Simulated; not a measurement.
# GaNHS (quartet): PBE, BLYP, r2SCAN, PBE0, B3LYP over vertical spin and charge gaps and displaced geometries, cc-pVDZ

Aim: run GaNHS (quartet) with these functionals over vertical spin and charge gaps and displaced geometries, and hold them against the top wave-function level at the same points.

Computed with an electronic-structure code, Gaussian basis. Level: cc-pVDZ, all electrons in the functionals.

To be run: PBE, BLYP, r2SCAN, PBE0, B3LYP, at charge 0, quartet; charge 0, doublet; charge 0, sextet; charge 1, triplet; charge 1, quintet; displaced geometry v1; displaced geometry v2 (not every functional at every point).

26 further runs of the same task are left out: 7 for a known fault of the program, 10 that didn't finish, 9 set aside as unsound or not needed. Runs told in other sessions of the task aren't counted.

## 1. What is computed

The geometry is a PBE0/def2-TZVP stationary point (not a proven minimum). No spin-orbit coupling is included. The filled d shell of Ga may be among the frozen orbitals whatever the setting's name suggests.

4 atoms, charge 0, spin multiplicity 4.

Atoms are counted from 1 here; the program's logs count them from 0.

Bond lengths: N1–Ga2 1.958 Å, N1–H4 1.030 Å, Ga2–S3 2.153 Å. Angles: Ga2–N1–H4 113.3°, N1–Ga2–S3 92.6°.

No dispersion term is added. B3LYP takes the VWN-RPA correlation.

The geometry shown and the zero of energy belong to the point charge 0, quartet. The yardstick, UCCSD(T), and other wave-function levels (R restricted, U unrestricted, valence and pair active spaces) come from earlier runs.

## 2. PBE, charge 0, quartet

in.yaml

```yaml
crystal:
  periodic: [false, false, false]
  atoms:
    - {symbol: N, position_ang: [0.000000, -1.403476, 1.173608]}
    - {symbol: Ga, position_ang: [0.000000, 0.426448, 0.478262]}
    - {symbol: S, position_ang: [0.000000, -0.247562, -1.566231]}
    - {symbol: H, position_ang: [0.000000, -2.120276, 0.433493]}
basis:
  gaussian: {orbitals: cc-pVDZ}
magnetization: {spin_polarized: true, initial_magnetization: 3}
hamiltonian: {xc: {name: PBE}}
output: {orbitals: {seedname: orbitals}}
```

On the command line:

```
> dft run in.yaml --threads 1 --pin off --events-out ev --progress --plain --max-ram 2393MiB
```

The log of the run, shortened:

```text
Functional definition: PBE
  name "PBE"
  cite "Perdew, Burke & Ernzerhof, Phys. Rev. Lett. 77, 3865 (1996) doi:10.1103/PhysRevLett.77.3865"
  parent pbe
[...]
698 factors; integrals over basis functions are off by at most 1.3e-3 eV
[...]
mean field -64701.91443992 eV, -2377.7514991344 hartree, gradient 3.0e-5 eV, S^2 3.762838; 10 other end points of the search recorded, 0 dependent functions left out
reference -64701.91447132 eV, -2377.7515002882 hartree; 29, 26 occupied and 35, 38 virtual orbitals, 698 factors
Total energy: -64701.91447132 eV, -2377.7515002882 hartree
```

Run time: 21 s. Hardware: 1 thread of Arm Neoverse N1, shared host.

From the report: ⟨S²⟩ of the determinant 3.763 (pure quartet: 3.75).

## 3. PBE, charge 0, doublet

Edit in.yaml of step 2 so:

```diff
@@ -9,3 +9,3 @@
   gaussian: {orbitals: cc-pVDZ}
-magnetization: {spin_polarized: true, initial_magnetization: 3}
+magnetization: {spin_polarized: true, initial_magnetization: 1}
 hamiltonian: {xc: {name: PBE}}
```

Launched as before.

The log of the run, shortened:

```text
Functional definition: PBE
  name "PBE"
  cite "Perdew, Burke & Ernzerhof, Phys. Rev. Lett. 77, 3865 (1996) doi:10.1103/PhysRevLett.77.3865"
  parent pbe
[...]
698 factors; integrals over basis functions are off by at most 1.3e-3 eV
[...]
mean field -64701.91718764 eV, -2377.7516001112 hartree, gradient 3.5e-6 eV, S^2 1.600376; 14 other end points of the search recorded, 0 dependent functions left out
reference -64701.91721931 eV, -2377.7516012748 hartree; 28, 27 occupied and 36, 37 virtual orbitals, 698 factors
Total energy: -64701.91721931 eV, -2377.7516012748 hartree
```

Run time: 45 s. Hardware: 1 thread of Arm Neoverse N1, shared host.

From the report: ⟨S²⟩ of the determinant 1.600 (pure doublet: 0.75). The determinant of PBE (⟨S²⟩ 1.60) is far from a pure spin state, so its energy mixes those of several spin states; that is harmless only where they are near-degenerate.

From charge 0, quartet: -0.003 eV.

## 4. PBE, charge 0, sextet

Edit in.yaml of step 3 so:

```diff
@@ -9,3 +9,3 @@
   gaussian: {orbitals: cc-pVDZ}
-magnetization: {spin_polarized: true, initial_magnetization: 1}
+magnetization: {spin_polarized: true, initial_magnetization: 5}
 hamiltonian: {xc: {name: PBE}}
```

Launched as before.

The log of the run, shortened:

```text
Functional definition: PBE
  name "PBE"
  cite "Perdew, Burke & Ernzerhof, Phys. Rev. Lett. 77, 3865 (1996) doi:10.1103/PhysRevLett.77.3865"
  parent pbe
[...]
698 factors; integrals over basis functions are off by at most 1.3e-3 eV
[...]
mean field -64697.67015422 eV, -2377.5955245115 hartree, gradient 2.1e-5 eV, S^2 8.757420; 5 other end points of the search recorded, 0 dependent functions left out
reference -64697.67018896 eV, -2377.5955257883 hartree; 30, 25 occupied and 34, 39 virtual orbitals, 698 factors
Total energy: -64697.67018896 eV, -2377.5955257883 hartree
```

Wall time 14 s (1 thread of Arm Neoverse N1, shared host).

From the report: ⟨S²⟩ of the determinant 8.757 (pure sextet: 8.75).

From charge 0, quartet: +4.244 eV.

## 5. PBE, charge 1, triplet

Edit in.yaml of step 4 so:

```diff
@@ -9,3 +9,4 @@
   gaussian: {orbitals: cc-pVDZ}
-magnetization: {spin_polarized: true, initial_magnetization: 5}
+total_charge: 1
+magnetization: {spin_polarized: true, initial_magnetization: 2}
 hamiltonian: {xc: {name: PBE}}
```

The command is unchanged.

The log of the run, shortened:

```text
Functional definition: PBE
  name "PBE"
  cite "Perdew, Burke & Ernzerhof, Phys. Rev. Lett. 77, 3865 (1996) doi:10.1103/PhysRevLett.77.3865"
  parent pbe
[...]
698 factors; integrals over basis functions are off by at most 1.3e-3 eV
[...]
mean field -64693.13213031 eV, -2377.4287552089 hartree, gradient 1.2e-5 eV, S^2 2.064998; 15 other end points of the search recorded, 0 dependent functions left out
reference -64693.13216183 eV, -2377.4287563672 hartree; 28, 26 occupied and 36, 38 virtual orbitals, 698 factors
Total energy: -64693.13216183 eV, -2377.4287563672 hartree
```

Wall time 30 s (1 thread of Arm Neoverse N1, shared host).

From the report: ⟨S²⟩ of the determinant 2.065 (pure triplet: 2.00).

From charge 0, quartet: +8.782 eV.

## 6. PBE, charge 1, quintet

Edit in.yaml of step 5 so:

```diff
@@ -10,3 +10,3 @@
 total_charge: 1
-magnetization: {spin_polarized: true, initial_magnetization: 2}
+magnetization: {spin_polarized: true, initial_magnetization: 4}
 hamiltonian: {xc: {name: PBE}}
```

Launched as before.

The log of the run, shortened:

```text
Functional definition: PBE
  name "PBE"
  cite "Perdew, Burke & Ernzerhof, Phys. Rev. Lett. 77, 3865 (1996) doi:10.1103/PhysRevLett.77.3865"
  parent pbe
[...]
698 factors; integrals over basis functions are off by at most 1.3e-3 eV
[...]
mean field -64692.45695982 eV, -2377.4039431510 hartree, gradient 4.7e-6 eV, S^2 6.008121; 6 other end points of the search recorded, 0 dependent functions left out
reference -64692.45699286 eV, -2377.4039443653 hartree; 29, 25 occupied and 35, 39 virtual orbitals, 698 factors
Total energy: -64692.45699286 eV, -2377.4039443653 hartree
```

Run time: 17 s. Hardware: 1 thread of Arm Neoverse N1, shared host.

From the report: ⟨S²⟩ of the determinant 6.008 (pure quintet: 6.00).

From charge 0, quartet: +9.457 eV.

## 7. PBE, displaced geometry v1

in.yaml

```yaml
crystal:
  periodic: [false, false, false]
  atoms:
    - {symbol: N, position_ang: [-0.011961, -1.405521, 1.195233]}
    - {symbol: Ga, position_ang: [-0.012794, 0.408261, 0.488734]}
    - {symbol: S, position_ang: [0.035170, -0.206439, -1.598373]}
    - {symbol: H, position_ang: [-0.067607, -2.141968, 0.431154]}
basis:
  gaussian: {orbitals: cc-pVDZ}
magnetization: {spin_polarized: true, initial_magnetization: 3}
hamiltonian: {xc: {name: PBE}}
output: {orbitals: {seedname: orbitals}}
```

Launched as before.

The log of the run, shortened:

```text
Functional definition: PBE
  name "PBE"
  cite "Perdew, Burke & Ernzerhof, Phys. Rev. Lett. 77, 3865 (1996) doi:10.1103/PhysRevLett.77.3865"
  parent pbe
[...]
700 factors; integrals over basis functions are off by at most 5.0e-4 eV
[...]
mean field -64701.91502286 eV, -2377.7515205569 hartree, gradient 2.0e-5 eV, S^2 3.763294; 6 other end points of the search recorded, 0 dependent functions left out
reference -64701.91505440 eV, -2377.7515217161 hartree; 29, 26 occupied and 35, 38 virtual orbitals, 700 factors
Total energy: -64701.91505440 eV, -2377.7515217161 hartree
```

Wall time 8 s (1 thread of Arm Neoverse N1, shared host).

From the report: ⟨S²⟩ of the determinant 3.763 (pure quartet: 3.75).

From charge 0, quartet: -0.001 eV.

## 8. PBE, displaced geometry v2

in.yaml

```yaml
crystal:
  periodic: [false, false, false]
  atoms:
    - {symbol: N, position_ang: [0.122690, -1.401188, 1.165564]}
    - {symbol: Ga, position_ang: [-0.042184, 0.437110, 0.481812]}
    - {symbol: S, position_ang: [0.034437, -0.269324, -1.570862]}
    - {symbol: H, position_ang: [0.117545, -2.197307, 0.447076]}
basis:
  gaussian: {orbitals: cc-pVDZ}
magnetization: {spin_polarized: true, initial_magnetization: 3}
hamiltonian: {xc: {name: PBE}}
output: {orbitals: {seedname: orbitals}}
```

Launched as before.

The log of the run, shortened:

```text
Functional definition: PBE
  name "PBE"
  cite "Perdew, Burke & Ernzerhof, Phys. Rev. Lett. 77, 3865 (1996) doi:10.1103/PhysRevLett.77.3865"
  parent pbe
[...]
700 factors; integrals over basis functions are off by at most 5.1e-4 eV
[...]
mean field -64701.92369927 eV, -2377.7518394093 hartree, gradient 1.9e-5 eV, S^2 3.763645; 6 other end points of the search recorded, 0 dependent functions left out
reference -64701.92373084 eV, -2377.7518405692 hartree; 29, 26 occupied and 35, 38 virtual orbitals, 700 factors
Total energy: -64701.92373084 eV, -2377.7518405692 hartree
```

Wall time 8.5 s (1 thread of Arm Neoverse N1, shared host).

From the report: ⟨S²⟩ of the determinant 3.764 (pure quartet: 3.75).

From charge 0, quartet: -0.009 eV.

## 9. BLYP, charge 0, quartet

in.yaml

```yaml
crystal:
  periodic: [false, false, false]
  atoms:
    - {symbol: N, position_ang: [0.000000, -1.403476, 1.173608]}
    - {symbol: Ga, position_ang: [0.000000, 0.426448, 0.478262]}
    - {symbol: S, position_ang: [0.000000, -0.247562, -1.566231]}
    - {symbol: H, position_ang: [0.000000, -2.120276, 0.433493]}
basis:
  gaussian: {orbitals: cc-pVDZ}
magnetization: {spin_polarized: true, initial_magnetization: 3}
hamiltonian: {xc: {name: BLYP}}
```

Same command.

The log of the run, shortened:

```text
Functional definition: BLYP
  name "BLYP"
  cite "Becke, Phys. Rev. A 38, 3098 (1988) doi:10.1103/PhysRevA.38.3098"
  cite "Lee, Yang & Parr, Phys. Rev. B 37, 785 (1988) doi:10.1103/PhysRevB.37.785"
[...]
698 factors; integrals over basis functions are off by at most 1.3e-3 eV
[...]
mean field -64717.83641001 eV, -2378.3366207429 hartree, gradient 7.8e-5 eV, S^2 3.763836; 10 other end points of the search recorded, 0 dependent functions left out
reference -64717.83668196 eV, -2378.3366307366 hartree; 29, 26 occupied and 35, 38 virtual orbitals, 698 factors
Total energy: -64717.83668196 eV, -2378.3366307366 hartree
```

It took 20 s on 1 thread of Arm Neoverse N1, shared host.

From the report: ⟨S²⟩ of the determinant 3.764 (pure quartet: 3.75).

## 10. BLYP, displaced geometry v1

in.yaml

```yaml
crystal:
  periodic: [false, false, false]
  atoms:
    - {symbol: N, position_ang: [-0.011961, -1.405521, 1.195233]}
    - {symbol: Ga, position_ang: [-0.012794, 0.408261, 0.488734]}
    - {symbol: S, position_ang: [0.035170, -0.206439, -1.598373]}
    - {symbol: H, position_ang: [-0.067607, -2.141968, 0.431154]}
basis:
  gaussian: {orbitals: cc-pVDZ}
magnetization: {spin_polarized: true, initial_magnetization: 3}
hamiltonian: {xc: {name: BLYP}}
```

Launched as before.

The log of the run, shortened:

```text
Functional definition: BLYP
  name "BLYP"
  cite "Becke, Phys. Rev. A 38, 3098 (1988) doi:10.1103/PhysRevA.38.3098"
  cite "Lee, Yang & Parr, Phys. Rev. B 37, 785 (1988) doi:10.1103/PhysRevB.37.785"
[...]
700 factors; integrals over basis functions are off by at most 5.0e-4 eV
[...]
mean field -64717.84906084 eV, -2378.3370856523 hartree, gradient 3.2e-5 eV, S^2 3.764338; 6 other end points of the search recorded, 0 dependent functions left out
reference -64717.84933366 eV, -2378.3370956781 hartree; 29, 26 occupied and 35, 38 virtual orbitals, 700 factors
Total energy: -64717.84933366 eV, -2378.3370956781 hartree
```

It took 8 s on 1 thread of Arm Neoverse N1, shared host.

From the report: ⟨S²⟩ of the determinant 3.764 (pure quartet: 3.75).

From charge 0, quartet: -0.013 eV.

## 11. BLYP, displaced geometry v2

in.yaml

```yaml
crystal:
  periodic: [false, false, false]
  atoms:
    - {symbol: N, position_ang: [0.122690, -1.401188, 1.165564]}
    - {symbol: Ga, position_ang: [-0.042184, 0.437110, 0.481812]}
    - {symbol: S, position_ang: [0.034437, -0.269324, -1.570862]}
    - {symbol: H, position_ang: [0.117545, -2.197307, 0.447076]}
basis:
  gaussian: {orbitals: cc-pVDZ}
magnetization: {spin_polarized: true, initial_magnetization: 3}
hamiltonian: {xc: {name: BLYP}}
```

The command is unchanged.

The log of the run, shortened:

```text
Functional definition: BLYP
  name "BLYP"
  cite "Becke, Phys. Rev. A 38, 3098 (1988) doi:10.1103/PhysRevA.38.3098"
  cite "Lee, Yang & Parr, Phys. Rev. B 37, 785 (1988) doi:10.1103/PhysRevB.37.785"
[...]
700 factors; integrals over basis functions are off by at most 5.1e-4 eV
[...]
mean field -64717.85977613 eV, -2378.3374794318 hartree, gradient 7.3e-5 eV, S^2 3.764612; 6 other end points of the search recorded, 0 dependent functions left out
reference -64717.86004868 eV, -2378.3374894480 hartree; 29, 26 occupied and 35, 38 virtual orbitals, 700 factors
Total energy: -64717.86004868 eV, -2378.3374894480 hartree
```

It took 8 s on 1 thread of Arm Neoverse N1, shared host.

From the report: ⟨S²⟩ of the determinant 3.765 (pure quartet: 3.75).

From charge 0, quartet: -0.023 eV.

## 12. r2SCAN, charge 0, quartet

in.yaml

```yaml
crystal:
  periodic: [false, false, false]
  atoms:
    - {symbol: N, position_ang: [0.000000, -1.403476, 1.173608]}
    - {symbol: Ga, position_ang: [0.000000, 0.426448, 0.478262]}
    - {symbol: S, position_ang: [0.000000, -0.247562, -1.566231]}
    - {symbol: H, position_ang: [0.000000, -2.120276, 0.433493]}
basis:
  gaussian: {orbitals: cc-pVDZ}
magnetization: {spin_polarized: true, initial_magnetization: 3}
hamiltonian: {xc: {name: r2SCAN}}
```

Same command.

The log of the run, shortened:

```text
Functional definition: r2SCAN
  name "r2SCAN"
  cite "Furness, Kaplan, Ning, Perdew & Sun, J. Phys. Chem. Lett. 11, 8208 (2020) doi:10.1021/acs.jpclett.0c02405"
  cite "Furness, Kaplan, Ning, Perdew & Sun, J. Phys. Chem. Lett. 11, 9248 (2020) doi:10.1021/acs.jpclett.0c03077"
  parent r2scan
[...]
698 factors; integrals over basis functions are off by at most 1.3e-3 eV
[...]
mean field -64714.42355797 eV, -2378.2112007435 hartree, gradient 1.3e-5 eV, S^2 3.774566; 6 other end points of the search recorded, 0 dependent functions left out
reference -64714.42356942 eV, -2378.2112011646 hartree; 29, 26 occupied and 35, 38 virtual orbitals, 698 factors
Total energy: -64714.42356942 eV, -2378.2112011646 hartree
```

Wall time 40 s (1 thread of Arm Neoverse N1, shared host).

From the report: ⟨S²⟩ of the determinant 3.775 (pure quartet: 3.75).

## 13. r2SCAN, charge 0, doublet

Edit in.yaml of step 12 so:

```diff
@@ -9,3 +9,3 @@
   gaussian: {orbitals: cc-pVDZ}
-magnetization: {spin_polarized: true, initial_magnetization: 3}
+magnetization: {spin_polarized: true, initial_magnetization: 1}
 hamiltonian: {xc: {name: r2SCAN}}
```

Launched as before.

The log of the run, shortened:

```text
Functional definition: r2SCAN
  name "r2SCAN"
  cite "Furness, Kaplan, Ning, Perdew & Sun, J. Phys. Chem. Lett. 11, 8208 (2020) doi:10.1021/acs.jpclett.0c02405"
  cite "Furness, Kaplan, Ning, Perdew & Sun, J. Phys. Chem. Lett. 11, 9248 (2020) doi:10.1021/acs.jpclett.0c03077"
  parent r2scan
[...]
698 factors; integrals over basis functions are off by at most 1.3e-3 eV
[...]
mean field -64714.36621900 eV, -2378.2090935753 hartree, gradient 4.4e-5 eV, S^2 1.685120; 11 other end points of the search recorded, 0 dependent functions left out
reference -64714.36623072 eV, -2378.2090940060 hartree; 28, 27 occupied and 36, 37 virtual orbitals, 698 factors
Total energy: -64714.36623072 eV, -2378.2090940060 hartree
```

Run time: 88 s. Hardware: 1 thread of Arm Neoverse N1, shared host.

From the report: ⟨S²⟩ of the determinant 1.685 (pure doublet: 0.75). The determinant of r2SCAN (⟨S²⟩ 1.69) is far from a pure spin state, so its energy mixes those of several spin states; that is harmless only where they are near-degenerate.

From charge 0, quartet: +0.057 eV.

## 14. r2SCAN, charge 0, sextet

Edit in.yaml of step 13 so:

```diff
@@ -9,3 +9,4 @@
   gaussian: {orbitals: cc-pVDZ}
-magnetization: {spin_polarized: true, initial_magnetization: 1}
+magnetization: {spin_polarized: true, initial_magnetization: 5}
 hamiltonian: {xc: {name: r2SCAN}}
+output: {forces: true}
```

Same command.

The log of the run:

```text
Functional definition: r2SCAN
  name "r2SCAN"
  cite "Furness, Kaplan, Ning, Perdew & Sun, J. Phys. Chem. Lett. 11, 8208 (2020) doi:10.1021/acs.jpclett.0c02405"
  cite "Furness, Kaplan, Ning, Perdew & Sun, J. Phys. Chem. Lett. 11, 9248 (2020) doi:10.1021/acs.jpclett.0c03077"
  parent r2scan
  parameter k0 = 0.174
  parameter k1 = 0.065
  parameter a1 = 4.9479
  exchange = r2scan_x(k0 = k0, k1 = k1, a1 = a1)
  correlation = r2scan_c
698 factors; integrals over basis functions are off by at most 1.3e-3 eV
mean field evaluation 1: about -64697.0778 eV, gradient 4.5e1 eV
mean field evaluation 2: about -64548.1232 eV, gradient 1.1e2 eV
mean field evaluation 4: about -64709.7335 eV, gradient 9.6e0 eV
mean field evaluation 8: about -64710.4732 eV, gradient 2.1e-1 eV
mean field evaluation 16: about -64710.4687 eV, gradient 1.6e-4 eV
mean field evaluation 32: about -64709.9917 eV, gradient 2.8e-5 eV
mean field evaluation 64: about -64710.2248 eV, gradient 5.7e0 eV
mean field -64710.46871586 eV, -2378.0658629769 hartree, gradient 8.5e-6 eV, S^2 8.766021; 5 other end points of the search recorded, 0 dependent functions left out
the calculation of the forces begins
reference -64710.46872847 eV, -2378.0658634401 hartree; 30, 25 occupied and 34, 39 virtual orbitals, 698 factors
Total energy: -64710.46872847 eV, -2378.0658634401 hartree
Atom 0 at     0.000000    -1.403476     1.173608 Å, force     0.000000    -1.072334     0.262805 eV/Å
Atom 1 at     0.000000     0.426448     0.478262 Å, force    -0.000000     2.762948     2.213998 eV/Å
Atom 2 at     0.000000    -0.247562    -1.566231 Å, force     0.000000    -0.945349    -2.459713 eV/Å
Atom 3 at     0.000000    -2.120276     0.433493 Å, force    -0.000000    -0.745265    -0.017090 eV/Å
Dipole moment:    -0.000000    -0.439847    -0.172059 e Å
```

It took 37 s on 1 thread of Arm Neoverse N1, shared host.

From the report: ⟨S²⟩ of the determinant 8.766 (pure sextet: 8.75).

From charge 0, quartet: +3.955 eV.

## 15. r2SCAN, charge 1, triplet

Edit in.yaml of step 14 so:

```diff
@@ -9,4 +9,4 @@
   gaussian: {orbitals: cc-pVDZ}
-magnetization: {spin_polarized: true, initial_magnetization: 5}
+total_charge: 1
+magnetization: {spin_polarized: true, initial_magnetization: 2}
 hamiltonian: {xc: {name: r2SCAN}}
-output: {forces: true}
```

Launched as before.

The log of the run, shortened:

```text
Functional definition: r2SCAN
  name "r2SCAN"
  cite "Furness, Kaplan, Ning, Perdew & Sun, J. Phys. Chem. Lett. 11, 8208 (2020) doi:10.1021/acs.jpclett.0c02405"
  cite "Furness, Kaplan, Ning, Perdew & Sun, J. Phys. Chem. Lett. 11, 9248 (2020) doi:10.1021/acs.jpclett.0c03077"
  parent r2scan
[...]
698 factors; integrals over basis functions are off by at most 1.3e-3 eV
[...]
mean field -64705.36099093 eV, -2377.8781575477 hartree, gradient 4.6e-6 eV, S^2 2.322329; 16 other end points of the search recorded, 0 dependent functions left out
reference -64705.36100291 eV, -2377.8781579878 hartree; 28, 26 occupied and 36, 38 virtual orbitals, 698 factors
Total energy: -64705.36100291 eV, -2377.8781579878 hartree
```

Run time: 1.7 min. Hardware: 1 thread of Arm Neoverse N1, shared host.

From the report: ⟨S²⟩ of the determinant 2.322 (pure triplet: 2.00).

From charge 0, quartet: +9.063 eV.

## 16. r2SCAN, charge 1, quintet

Edit in.yaml of step 15 so:

```diff
@@ -10,3 +10,3 @@
 total_charge: 1
-magnetization: {spin_polarized: true, initial_magnetization: 2}
+magnetization: {spin_polarized: true, initial_magnetization: 4}
 hamiltonian: {xc: {name: r2SCAN}}
```

Same command.

The log of the run, shortened:

```text
Functional definition: r2SCAN
  name "r2SCAN"
  cite "Furness, Kaplan, Ning, Perdew & Sun, J. Phys. Chem. Lett. 11, 8208 (2020) doi:10.1021/acs.jpclett.0c02405"
  cite "Furness, Kaplan, Ning, Perdew & Sun, J. Phys. Chem. Lett. 11, 9248 (2020) doi:10.1021/acs.jpclett.0c03077"
  parent r2scan
[...]
698 factors; integrals over basis functions are off by at most 1.3e-3 eV
[...]
mean field -64705.05928551 eV, -2377.8670700782 hartree, gradient 2.0e-6 eV, S^2 6.017962; 5 other end points of the search recorded, 0 dependent functions left out
reference -64705.05929711 eV, -2377.8670705043 hartree; 29, 25 occupied and 35, 39 virtual orbitals, 698 factors
Total energy: -64705.05929711 eV, -2377.8670705043 hartree
```

Run time: 40 s. Hardware: 1 thread of Arm Neoverse N1, shared host.

From the report: ⟨S²⟩ of the determinant 6.018 (pure quintet: 6.00).

From charge 0, quartet: +9.364 eV.

(Part 1 of 3 ends here.)
